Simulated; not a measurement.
# Cs2KInBr6: a trial structure relaxed, part 2 of 2

Aim: relax Cs2KInBr6 from this start, structure listed in a database for this formula (Fm-3m, No. 225), and see where it ends.

DFT r2SCAN, scalar-relativistic, plane waves, PAW.

## Step 3: The relaxation

input.yaml

```yaml
crystal:
  lattice:
    - [0.0, 5.886266, 5.886266]
    - [5.886266, 0.0, 5.886266]
    - [5.886266, 5.886266, 0.0]
  atoms:
    - { symbol: K, position: [0.5, 0.5, 0.5] }
    - { symbol: Cs, position: [0.75, 0.75, 0.75] }
    - { symbol: Cs, position: [0.25, 0.25, 0.25] }
    - { symbol: In, position: [0.0, 0.0, 0.0] }
    - { symbol: Br, position: [0.769551, 0.230449, 0.230449] }
    - { symbol: Br, position: [0.230449, 0.230449, 0.769551] }
    - { symbol: Br, position: [0.230449, 0.769551, 0.769551] }
    - { symbol: Br, position: [0.230449, 0.769551, 0.230449] }
    - { symbol: Br, position: [0.769551, 0.230449, 0.769551] }
    - { symbol: Br, position: [0.769551, 0.769551, 0.230449] }
basis:
  ecutwfc: 500
kpoints:
  mp_grid: { grid: [4, 4, 4] }
hamiltonian:
  xc: r2scan
scf:
  occupations: { method: gaussian, width: 0.02 }
output:
  forces: true
  stress: true
  eigenvalues: true
relax:
  adjacent_minimum: "off"
  f_tol: 0.01
  max_steps: 80
  cell: { stress_tol: 0.05 }
```

Launch:

```sh
$ dft run input.yaml --threads 1 --pin off --max-ram 2560MiB --backend cpu --events-out ev --progress --plain --runs-dir out
```

What it wrote:

```text
Warning: RAYON_NUM_THREADS=1 ignored (pool sized by the plan → 1); use --threads N
Engine: dft, aarch64-unknown-linux-gnu
Pseudopotentials: kind: paw
Pseudopotential: K, paw, valence charge 9, recommended cutoff 500 eV (meta_gga), K.paw
Pseudopotential: Cs, paw, valence charge 9, recommended cutoff 500 eV (meta_gga), Cs.paw
Pseudopotential: In, paw, valence charge 13, recommended cutoff 500 eV (meta_gga), In.paw
Pseudopotential: Br, paw, valence charge 7, recommended cutoff 500 eV (meta_gga), Br.paw
Functional definition: r2SCAN
  parameter k0 = 0.174
  parameter k1 = 0.065
  parameter a1 = 4.9479
  exchange = r2scan_x(k0 = k0, k1 = k1, a1 = a1)
  correlation = r2scan_c
Crystal: 10 atoms, lattice volume = 407.896 Å³
Basis set: ecut = 500 eV, 10417 PW (Γ), exchange–correlation on 256×256×256 points (64 copies of the dense FFT grid, shifted against one another)
Bands: 51, of which v1, the nominal top of the filled ones, is band 41 counted from 1 (40 counted from 0)
Symmetry: 48 space group operations
Space group: Fm-3m (ITA 225), of the structure as read, at distance tolerance 7.4e-5 Å
k-points: 8 of 64
Non-local potential: K, projectors of the file, l = 0: 3, l = 1: 2, l = 2: 2
Non-local potential: Cs, projectors of the file, l = 0: 3, l = 1: 2, l = 2: 2, l = 3: 2
Non-local potential: In, projectors of the file, l = 0: 2, l = 1: 2, l = 2: 2, l = 3: 2
Non-local potential: Br, projectors of the file, l = 0: 2, l = 1: 2, l = 2: 2
PAW form: soft (Blöchl's): semilocal exchange-correlation on the pseudo side does not see the compensation charge
PAW frozen core: K, regenerated for the run's functional (the file was generated under x = pbe(κ = 0.804, μ = 0.2195149727645171), c = pbe(β = 0.06672455060314922))
PAW frozen core: Cs, regenerated for the run's functional (the file was generated under x = pbe(κ = 0.804, μ = 0.2195149727645171), c = pbe(β = 0.06672455060314922))
PAW frozen core: In, regenerated for the run's functional (the file was generated under x = pbe(κ = 0.804, μ = 0.2195149727645171), c = pbe(β = 0.06672455060314922))
PAW frozen core: Br, regenerated for the run's functional (the file was generated under x = pbe(κ = 0.804, μ = 0.2195149727645171), c = pbe(β = 0.06672455060314922))
PAW one-centre angular grid: K, 302 points (default); XC on 160 Gauss nodes
PAW one-centre angular grid: Cs, 302 points (default); XC on 160 Gauss nodes
PAW one-centre angular grid: In, 590 points (default); XC on 289 of its mesh's 2783 points in the sphere
PAW one-centre angular grid: Br, 302 points (default); XC on 160 Gauss nodes
Initial density: superposition of atomic densities (neutral atoms: chi_scale 0, normalization atom), corrected by the library's trained network
Initial wavefunctions: pseudopotential atomic-orbital guess
Functional: x = r2scan, c = r2scan; τ floored in thin density (d = 2e-4 eV/Å³)
SCF iter   1: F=—  HF=-35299.833074 eV  |F-HF|=—  |Δ(HF+E_count)|=         —  Δρ=3.58e-3  dr2=5.77e-2  dr2_τ=1.96e-2  ethr=1.77e-3  ⟨swp⟩=11.0  Hψ=2117  notcnv=0  defer=2
preconditioner: auto → Resta (q_TF=auto, 2.088 Å⁻¹)  ε∞=2.5  [insulator: Δε(μ)=2.912 eV  Ē_g=13.164 eV  σ=0.020 eV  W_gap=1.00  n_scr=58 (ndim 8)  ℏωp=16.0 eV  f_vac=0.058  D(μ)=0.00/eV (n_scr^D=0)  ε∞_Penn≈2.5]
SCF iter   2: F=—  HF=-35299.874976 eV  |F-HF|=—  |Δ(HF+E_count)|=   4.19e-2  Δρ=1.60e-3  dr2=9.35e-3  dr2_τ=4.91e-4  ethr=7.04e-5  ⟨swp⟩=3.9  Hψ=896  notcnv=0  defer=20
SCF iter   3: F=—  HF=-35299.874525 eV  |F-HF|=—  |Δ(HF+E_count)|=   4.51e-4  Δρ=3.17e-4  dr2=5.51e-4  dr2_τ=3.80e-5  ethr=1.14e-5  ⟨swp⟩=2.9  Hψ=791  notcnv=0  defer=20
SCF iter   4: F=—  HF=-35299.874559 eV  |F-HF|=—  |Δ(HF+E_count)|=   3.48e-5  Δρ=8.22e-5  dr2=3.11e-5  dr2_τ=1.73e-6  ethr=6.72e-7  ⟨swp⟩=2.9  Hψ=807  notcnv=0  defer=20
SCF iter   5: F=—  HF=-35299.874215 eV  |F-HF|=—  |Δ(HF+E_count)|=   3.44e-4  Δρ=2.48e-5  dr2=2.26e-6  dr2_τ=1.79e-7  ethr=3.79e-8  ⟨swp⟩=2.0  Hψ=656  notcnv=0  defer=20
SCF iter   6: F=-35299.874217 eV  HF=-35299.874217 eV  |F-HF|=8.64e-8  |Δ(HF+E_count)|=   1.21e-6  Δρ=4.07e-6  dr2=7.96e-8  dr2_τ=7.43e-9  ethr=1.22e-10  ⟨swp⟩=13.2  Hψ=2643  notcnv=0
SCF 1 converged in 6 iterations: F = -35299.874217 eV  dr2 = 7.96e-8
relax step   1: F+E_penalty+E_count = -35299.87421669 eV  Δ(F+E_penalty+E_count) = +0.000e0 eV  max|allowed force component| = 1.209e-1 eV/Å  Δτ_max = 0.0000 Å  P = -0.889 GPa  Ω = 407.896 Å³  (6 SCF iters, dr2 threshold 1.00e-7 eV, accepted)
Crystal: 10 atoms, lattice volume = 397.891 Å³
Basis set: ecut = 500 eV, 10081 PW (Γ), exchange–correlation on 256×256×256 points (64 copies of the dense FFT grid, shifted against one another)
Initial density: handed on by an earlier stage of this run
Initial wavefunctions: those handed on with the density
iter 1 solved again at ethr=3.36e-6 eV; its pass at ethr=3.10e-3 eV (dr2=2.76e-3 eV) is discarded
SCF iter   1: F=—  HF=-35299.884942 eV  |F-HF|=—  |Δ(HF+E_count)|=         —  Δρ=5.27e-4  dr2=2.53e-3  dr2_τ=1.28e-2  ethr=3.36e-6  ⟨swp⟩=4.8  Hψ=2166  notcnv=0
preconditioner: auto → Resta (q_TF=auto, 2.097 Å⁻¹)  ε∞=2.5  [insulator: Δε(μ)=2.997 eV  Ē_g=13.222 eV  σ=0.020 eV  W_gap=1.00  n_scr=58 (ndim 8)  ℏωp=16.2 eV  f_vac=0.051  D(μ)=0.00/eV (n_scr^D=0)  ε∞_Penn≈2.5]
SCF iter   2: F=—  HF=-35299.916119 eV  |F-HF|=—  |Δ(HF+E_count)|=   3.12e-2  Δρ=3.22e-4  dr2=1.28e-3  dr2_τ=9.25e-6  ethr=3.08e-6  ⟨swp⟩=4.6  Hψ=951  notcnv=0
SCF iter   3: F=—  HF=-35299.915818 eV  |F-HF|=—  |Δ(HF+E_count)|=   3.02e-4  Δρ=1.39e-4  dr2=1.47e-4  dr2_τ=5.97e-6  ethr=1.56e-6  ⟨swp⟩=2.9  Hψ=628  notcnv=0
SCF iter   4: F=—  HF=-35299.915448 eV  |F-HF|=—  |Δ(HF+E_count)|=   3.70e-4  Δρ=5.30e-5  dr2=1.33e-5  dr2_τ=8.67e-7  ethr=1.79e-7  ⟨swp⟩=2.0  Hψ=658  notcnv=0
SCF iter   5: F=—  HF=-35299.915456 eV  |F-HF|=—  |Δ(HF+E_count)|=   8.29e-6  Δρ=1.59e-5  dr2=2.56e-6  dr2_τ=8.00e-8  ethr=1.62e-8  ⟨swp⟩=2.0  Hψ=700  notcnv=0
SCF iter   6: F=-35299.915456 eV  HF=-35299.915456 eV  |F-HF|=4.39e-8  |Δ(HF+E_count)|=   4.63e-7  Δρ=4.83e-6  dr2=1.96e-7  dr2_τ=5.73e-9  ethr=1.22e-9  ⟨swp⟩=13.0  Hψ=2244  notcnv=0
SCF 2 converged in 6 iterations: F = -35299.915456 eV  dr2 = 1.96e-7
relax step   2: F+E_penalty+E_count = -35299.91545643 eV  Δ(F+E_penalty+E_count) = -4.124e-2 eV  max|allowed force component| = 5.375e-2 eV/Å  Δτ_max = 0.0067 Å  P = -0.343 GPa  Ω = 397.891 Å³  energy of the carried Pulay correction = +8.952e-4 eV  (6 SCF iters, dr2 threshold 1.00e-6 eV, accepted)
Crystal: 10 atoms, lattice volume = 384.010 Å³
Basis set: ecut = 500 eV, 9721 PW (Γ), exchange–correlation on 256×256×256 points (64 copies of the dense FFT grid, shifted against one another)
iter 1 solved again at ethr=6.15e-6 eV; its pass at ethr=3.10e-3 eV (dr2=5.04e-3 eV) is discarded
SCF iter   1: F=—  HF=-35299.909830 eV  |F-HF|=—  |Δ(HF+E_count)|=         —  Δρ=9.53e-4  dr2=4.76e-3  dr2_τ=5.40e-2  ethr=6.15e-6  ⟨swp⟩=4.6  Hψ=2203  notcnv=0  defer=1
preconditioner: auto → Resta (q_TF=auto, 2.109 Å⁻¹)  ε∞=2.5  [insulator: Δε(μ)=3.003 eV  Ē_g=13.288 eV  σ=0.020 eV  W_gap=1.00  n_scr=58 (ndim 8)  ℏωp=16.5 eV  f_vac=0.041  D(μ)=0.00/eV (n_scr^D=0)  ε∞_Penn≈2.5]
SCF iter   2: F=—  HF=-35299.931456 eV  |F-HF|=—  |Δ(HF+E_count)|=   2.16e-2  Δρ=6.09e-4  dr2=3.22e-3  dr2_τ=3.86e-5  ethr=5.80e-6  ⟨swp⟩=5.4  Hψ=991  notcnv=0
SCF iter   3: F=—  HF=-35299.930700 eV  |F-HF|=—  |Δ(HF+E_count)|=   7.56e-4  Δρ=2.54e-4  dr2=2.96e-4  dr2_τ=2.18e-5  ethr=3.93e-6  ⟨swp⟩=3.2  Hψ=660  notcnv=0
SCF iter   4: F=—  HF=-35299.930684 eV  |F-HF|=—  |Δ(HF+E_count)|=   1.66e-5  Δρ=6.77e-5  dr2=1.92e-5  dr2_τ=1.70e-6  ethr=3.61e-7  ⟨swp⟩=2.5  Hψ=755  notcnv=0
SCF iter   5: F=—  HF=-35299.930357 eV  |F-HF|=—  |Δ(HF+E_count)|=   3.27e-4  Δρ=2.11e-5  dr2=4.38e-6  dr2_τ=8.64e-8  ethr=2.34e-8  ⟨swp⟩=2.0  Hψ=705  notcnv=0
SCF iter   6: F=—  HF=-35299.930358 eV  |F-HF|=—  |Δ(HF+E_count)|=   6.57e-7  Δρ=6.40e-6  dr2=4.09e-7  dr2_τ=1.24e-8  ethr=5.34e-9  ⟨swp⟩=2.1  Hψ=570  notcnv=0
SCF iter   7: F=-35299.930358 eV  HF=-35299.930358 eV  |F-HF|=8.32e-9  |Δ(HF+E_count)|=   1.03e-8  Δρ=1.57e-6  dr2=2.30e-8  dr2_τ=2.11e-10  ethr=3.59e-10  ⟨swp⟩=9.6  Hψ=2107  notcnv=0
SCF 3 converged in 7 iterations: F = -35299.930358 eV  dr2 = 2.30e-8
relax step   3: F+E_penalty+E_count = -35299.93035769 eV  Δ(F+E_penalty+E_count) = -1.490e-2 eV  max|allowed force component| = 3.864e-2 eV/Å  Δτ_max = 0.0287 Å  P = +0.085 GPa  Ω = 384.010 Å³  energy of the carried Pulay correction = +2.174e-3 eV  (7 SCF iters, dr2 threshold 2.95e-7 eV, accepted)
Crystal: 10 atoms, lattice volume = 387.312 Å³
Basis set: ecut = 500 eV, 9841 PW (Γ), exchange–correlation on 256×256×256 points (64 copies of the dense FFT grid, shifted against one another)
iter 1 solved again at ethr=4.63e-7 eV; its pass at ethr=3.10e-3 eV (dr2=3.79e-4 eV) is discarded
SCF iter   1: F=—  HF=-35299.926281 eV  |F-HF|=—  |Δ(HF+E_count)|=         —  Δρ=2.68e-4  dr2=3.28e-4  dr2_τ=4.37e-3  ethr=4.63e-7  ⟨swp⟩=4.1  Hψ=2049  notcnv=0
preconditioner: auto → Resta (q_TF=auto, 2.106 Å⁻¹)  ε∞=2.5  [insulator: Δε(μ)=3.060 eV  Ē_g=13.232 eV  σ=0.020 eV  W_gap=1.00  n_scr=58 (ndim 8)  ℏωp=16.4 eV  f_vac=0.045  D(μ)=0.00/eV (n_scr^D=0)  ε∞_Penn≈2.5]
SCF iter   2: F=—  HF=-35299.932159 eV  |F-HF|=—  |Δ(HF+E_count)|=   5.88e-3  Δρ=1.58e-4  dr2=1.77e-4  dr2_τ=2.97e-6  ethr=4.00e-7  ⟨swp⟩=3.0  Hψ=855  notcnv=0
SCF iter   3: F=—  HF=-35299.932137 eV  |F-HF|=—  |Δ(HF+E_count)|=   2.25e-5  Δρ=6.00e-5  dr2=2.76e-5  dr2_τ=1.03e-6  ethr=2.16e-7  ⟨swp⟩=2.0  Hψ=624  notcnv=0
SCF iter   4: F=—  HF=-35299.931761 eV  |F-HF|=—  |Δ(HF+E_count)|=   3.76e-4  Δρ=2.31e-5  dr2=3.21e-6  dr2_τ=1.21e-7  ethr=3.37e-8  ⟨swp⟩=2.0  Hψ=528  notcnv=0
SCF iter   5: F=-35299.931762 eV  HF=-35299.931762 eV  |F-HF|=6.39e-8  |Δ(HF+E_count)|=   1.22e-6  Δρ=4.50e-6  dr2=8.42e-8  dr2_τ=9.60e-9  ethr=1.14e-10  ⟨swp⟩=7.9  Hψ=2496  notcnv=0
SCF 4 converged in 5 iterations: F = -35299.931762 eV  dr2 = 8.42e-8
relax step   4: F+E_penalty+E_count = -35299.93176215 eV  Δ(F+E_penalty+E_count) = -1.404e-3 eV  max|allowed force component| = 2.810e-3 eV/Å  Δτ_max = 0.0088 Å  P = -0.006 GPa  Ω = 387.312 Å³  energy of the carried Pulay correction = +1.866e-3 eV  (5 SCF iters, dr2 threshold 9.33e-8 eV, accepted)
Basis set: ecut = 500 eV, 9841 PW (Γ), exchange–correlation on 240×240×240 points (64 copies of the dense FFT grid, shifted against one another)
Initial wavefunctions: pseudopotential atomic-orbital guess (no wavefunctions were taken with the density)
iter 1 solved again at ethr=2.70e-7 eV; its pass at ethr=3.10e-3 eV (dr2=2.21e-4 eV) is discarded
SCF iter   1: F=—  HF=-35299.930341 eV  |F-HF|=—  |Δ(HF+E_count)|=         —  Δρ=3.63e-5  dr2=4.81e-7  dr2_τ=2.76e-6  ethr=2.70e-7  ⟨swp⟩=5.1  Hψ=3420  notcnv=0
preconditioner: auto → Resta (q_TF=auto, 2.106 Å⁻¹)  ε∞=2.5  [insulator: Δε(μ)=3.052 eV  Ē_g=13.244 eV  σ=0.020 eV  W_gap=1.00  n_scr=58 (ndim 8)  ℏωp=16.4 eV  f_vac=0.045  D(μ)=0.00/eV (n_scr^D=0)  ε∞_Penn≈2.5]
SCF iter   2: F=—  HF=-35299.929985 eV  |F-HF|=—  |Δ(HF+E_count)|=   3.57e-4  Δρ=1.87e-5  dr2=1.34e-7  dr2_τ=4.03e-7  ethr=5.86e-10  ⟨swp⟩=3.1  Hψ=909  notcnv=0
SCF iter   3: F=—  HF=-35299.929986 eV  |F-HF|=—  |Δ(HF+E_count)|=   1.13e-6  Δρ=7.78e-7  dr2=1.96e-9  dr2_τ=5.54e-10  ethr=1.63e-10  ⟨swp⟩=2.0  Hψ=736  notcnv=0
SCF iter   4: F=—  HF=-35299.929986 eV  |F-HF|=—  |Δ(HF+E_count)|=   4.60e-9  Δρ=2.21e-7  dr2=1.53e-10  dr2_τ=5.34e-11  ethr=2.39e-12  ⟨swp⟩=2.0  Hψ=728  notcnv=0
SCF iter   5: F=-35299.929986 eV  HF=-35299.929986 eV  |F-HF|=2.18e-11  |Δ(HF+E_count)|=  2.98e-10  Δρ=4.19e-8  dr2=7.75e-12  dr2_τ=1.87e-12  ethr=1.00e-12  ⟨swp⟩=7.2  Hψ=1733  notcnv=0
SCF 5 converged in 5 iterations: F = -35299.929986 eV  dr2 = 7.75e-12
relax step   5: F+E_penalty+E_count = -35299.92998566 eV  Δ(F+E_penalty+E_count) = +1.776e-3 eV  max|allowed force component| = 2.976e-3 eV/Å  Δτ_max = 0.0000 Å  P = -0.008 GPa  Ω = 387.312 Å³  stress off target by 7.85e-3 GPa  SCF on the basis re-selected at this cell (its energy is not comparable with the rows above)  (5 SCF iters)
basis re-selected at this cell: Δ(F+E_penalty+E_count) = +1.776e-3 eV, ΔP = -0.002 GPa vs the last step (what re-selecting the basis moved, of the pressure what is left beyond the Pulay correction that the steps carried, after the strain that the cell walked since its last selection, with what the two solves' SCF thresholds leave and, on support functions, any second-order correction that the steps lacked; it is no measure of the basis error at this ecutwfc). The dense FFT grid was sized anew with the basis: this SCF ran on 60×60×60 points, the steps before it on 64×64×64, so part of this shift can come from that change (see relax.cell in the input reference). This SCF's stress stands 7.85e-3 GPa from its target on what of the cell is left free (relax.cell.stress_tol is 5.00e-2 GPa) and its largest allowed force component is 2.98e-3 eV/Å (relax.f_tol is 1.00e-2 eV/Å): within both
SCF converged after 5 iterations
Free energy (F): -35299.929986 eV
Harris-Foulkes:  -35299.929986 eV  (|F-HF|=2.18e-11)
Internal energy: -35299.929986 eV  (E = F + TS)
E sigma→0 (E₀):  -35299.929986 eV
Fermi energy:    3.102133 eV
--- Per-component energies (eV) ---
  E_band       = -503.616099
  E_kinetic    = 1588.274604
  E_local      = -4554.769614  (includes V_loc(G=0)·N_el)
  E_nonlocal   = 861.388610
  E_hartree    = 1620.165588
  E_xc         = -2165.558184
  E_vxc        = -1257.166848  (∫ρ·V_xc dr)
  E_paw        = -28784.834301  (= ΣΔE_a)
  E_vpaw       = -448.588135  (= ΣTr[D̂ρ^β])
  E_aug_tail   = 0.000004  (compensation charges beyond the density's cutoff)
  E_vtau       = 66.914060  (kinetic-family band-sum trace: ∫τ·v_τ [+ j·A + Jᵃ·Aᵃ] dr)
  E_ewald      = -3864.516650
  E_core_change = -0.080043  (= ΣΔE_core)
  E_smearing   = -0.000000  (= −TS)
  E_closure    = 0.000000  (closes the sum)
  Σ components = -35299.929986   (vs F -35299.929986, Δ=0.00e0)
--- Forces (eV/Å), atoms counted from 1 ---
  atom   1  K      0.00000000    -0.00000000     0.00000000
  atom   2  Cs     0.00000000    -0.00000000    -0.00000000
  atom   3  Cs     0.00000000     0.00000000     0.00000000
  atom   4  In    -0.00000000     0.00000000    -0.00000000
  atom   5  Br     0.00297596    -0.00000000    -0.00000000
  atom   6  Br     0.00000000    -0.00000000     0.00297596
  atom   7  Br    -0.00297596     0.00000000     0.00000000
  atom   8  Br    -0.00000000     0.00297596    -0.00000000
  atom   9  Br     0.00000000    -0.00297596     0.00000000
  atom  10  Br    -0.00000000     0.00000000    -0.00297596
  max |Σ_I F_I| component: 1.88e-18 eV/Å
--- Stress (GPa, compression-positive) ---
       -0.007849      -0.000000      -0.000000
        0.000000      -0.007849       0.000000
       -0.000000       0.000000      -0.007849
  P = ⅓ Tr σ = -0.0078 GPa (-0.078 kbar)
--- Band table (eV; the first three rows and the last of 8) ---
  k-point 0: bands = ["-27.6206", "-18.7273", "-18.7235", "-12.6817", "-12.6817", "-12.1605", "-12.0873", "-12.0873", "-12.0873", "-11.8328", "-11.8328", "-11.8328", "-11.0395", "-11.0395", "-10.3043", "-10.3043", "-10.3043", "-5.2185", "-5.2185", "-5.2185", "-5.1742", "-5.1742", "-5.1742", "-3.1634", "-0.7814", "-0.7814", "-0.7814", "0.1389", "0.1389", "0.1389", "0.9012", "0.9012", "0.9863", "0.9863", "0.9863", "1.1946", "1.1946", "1.1946", "1.5761", "1.5761", "1.5761", "4.6280", "6.9730", "7.7933", "7.7933", "7.9160", "7.9160", "7.9160", "8.4589", "8.4589", "8.4589"]
  k-point 1: bands = ["-27.6206", "-18.7267", "-18.7239", "-12.6897", "-12.6897", "-12.1716", "-12.0873", "-12.0873", "-12.0873", "-11.8161", "-11.7873", "-11.7873", "-11.1128", "-11.1128", "-10.3210", "-10.2679", "-10.2679", "-5.2061", "-5.2061", "-5.1904", "-5.1744", "-5.1744", "-5.1607", "-3.0622", "-0.9119", "-0.7426", "-0.7426", "0.1216", "0.2009", "0.2009", "0.8385", "0.8385", "0.8888", "0.8888", "0.8899", "1.0451", "1.1931", "1.1931", "1.4686", "1.4686", "1.5032", "5.0105", "7.3787", "7.8842", "8.1048", "8.1048", "8.3014", "8.3014", "8.5957", "8.7860", "8.7860"]
  k-point 2: bands = ["-27.6206", "-18.7252", "-18.7252", "-12.6973", "-12.6973", "-12.1820", "-12.0873", "-12.0873", "-12.0873", "-11.8001", "-11.7339", "-11.7339", "-11.1903", "-11.1903", "-10.3379", "-10.2356", "-10.2356", "-5.1852", "-5.1852", "-5.1831", "-5.1831", "-5.1557", "-5.1533", "-2.9487", "-1.0515", "-0.6998", "-0.6998", "0.1411", "0.2955", "0.2955", "0.5797", "0.6917", "0.6917", "0.8518", "0.8518", "1.1320", "1.1476", "1.1476", "1.3997", "1.3997", "1.4024", "5.4073", "7.6695", "8.0889", "8.5625", "8.6021", "8.6021", "8.6628", "8.6628", "9.1872", "9.1872"]
  k-point 7: bands = ["-27.6206", "-18.7252", "-18.7252", "-12.6922", "-12.6913", "-12.1361", "-12.0873", "-12.0873", "-12.0873", "-11.8374", "-11.8374", "-11.7588", "-11.1409", "-11.0763", "-10.3031", "-10.3031", "-10.2665", "-5.1741", "-5.1732", "-5.1732", "-5.1719", "-5.1552", "-5.1534", "-2.9598", "-0.8451", "-0.6668", "-0.6668", "0.1220", "0.1220", "0.4551", "0.5421", "0.7138", "0.8030", "0.8030", "0.9186", "0.9186", "1.0003", "1.0627", "1.0834", "1.3749", "1.3749", "5.3669", "8.4888", "8.7565", "8.7565", "9.0510", "9.1190", "9.1190", "9.1652", "9.1652", "9.3388"]
--- Relaxed structure (4 steps of the walk, 4 accepted, 1 SCFs on fresh bases) ---
  F+E_penalty+E_count = -35299.92998566 eV   max|allowed force component| = 2.976e-3 eV/Å   (the final SCF, on the basis selected at the relaxed cell)
  cell:  # Å, volume = 387.3124 Å³
    - [5.381986709745967e-34, 5.785538511197743, 5.785538511197743]
    - [5.785538511197743, 1.9903797003498396e-34, 5.785538511197743]
    - [5.785538511197743, 5.785538511197743, -3.3438378965877327e-35]
  atoms:
    - { symbol: K, position: [0.5, 0.5, 0.5] }
    - { symbol: Cs, position: [0.75, 0.75, 0.75] }
    - { symbol: Cs, position: [0.25, 0.25, 0.25] }
    - { symbol: In, position: [1.694564939278415e-19, 7.367673649037923e-21, -5.1573715543255945e-20] }
    - { symbol: Br, position: [0.7684246757682291, 0.23157532423177085, 0.23157532423177085] }
    - { symbol: Br, position: [0.23157532423177085, 0.23157532423177085, 0.7684246757682291] }
    - { symbol: Br, position: [0.23157532423177085, 0.7684246757682291, 0.7684246757682291] }
    - { symbol: Br, position: [0.23157532423177085, 0.7684246757682291, 0.23157532423177085] }
    - { symbol: Br, position: [0.7684246757682291, 0.23157532423177085, 0.7684246757682291] }
    - { symbol: Br, position: [0.7684246757682291, 0.7684246757682291, 0.23157532423177085] }
```

It took 2.3 min on 1 thread of Arm Neoverse V2, shared host; peak memory 1.8 GiB.

Step by step:

```
step  energy from step 1 (eV/cell)  largest force component (eV/Å)  pressure (GPa)  volume (Å³)
   1                        0.0000                          0.1209           -0.89       407.90
   2                       -0.0412                          0.0537           -0.34       397.89
   3                       -0.0561                          0.0386            0.08       384.01
   4                       -0.0575                          0.0028           -0.01       387.31
   5                       -0.0558                          0.0030           -0.01       387.31
```

Step 1 is the start. Step 5 repeats the geometry before it on a plane-wave basis chosen anew for that cell, so its energy need not be comparable with the rows above.

Lengths and angles in the start's conventional setting:

|  | before | after | change |
| --- | --- | --- | --- |
| a (Å) | 11.773 | 11.571 | -1.7 % |
| b (Å) | 11.773 | 11.571 | -1.7 % |
| c (Å) | 11.773 | 11.571 | -1.7 % |
| volume (Å³/atom) | 40.79 | 38.73 | -5.0 % |
| shortest distance (Å) | 2.713 | 2.680 | -1.2 % |
| space group (0.01 Å) | Fm-3m | Fm-3m | same |

Forces and stress were held to the start's 48 operations: a distortion of lower symmetry was not tested.

## Step 4: Results

This closing draws on all 2 parts. Changes of volume or cell count from the first structure of part 1.

Formation energies count from the elements, computed with the same settings in runs not shown here.

```
                          quantity                                                                         value
               cell (conventional)  a = 11.571 Å, b = 11.571 Å, c = 11.571 Å, α = 90.00°, β = 90.00°, γ = 90.00°
                       space group                                                               Fm-3m (No. 225)
                            volume                                                                 38.73 Å³/atom
                   gap on the mesh                                                                       3.05 eV
formation energy from the elements                                                                -1.663 eV/atom
```

The space group stayed Fm-3m, and from the first guess the volume went from 40.79 to 38.73 Å³/atom. With -1.66 eV/atom it lies under the elements, which doesn't yet make it stable against other compounds of them.

These are semilocal Kohn-Sham gaps, which aren't the measured quantity. Such gaps usually fall short of the measured ones. Spin-orbit coupling is left out, though the cell holds In; it can move the gap.
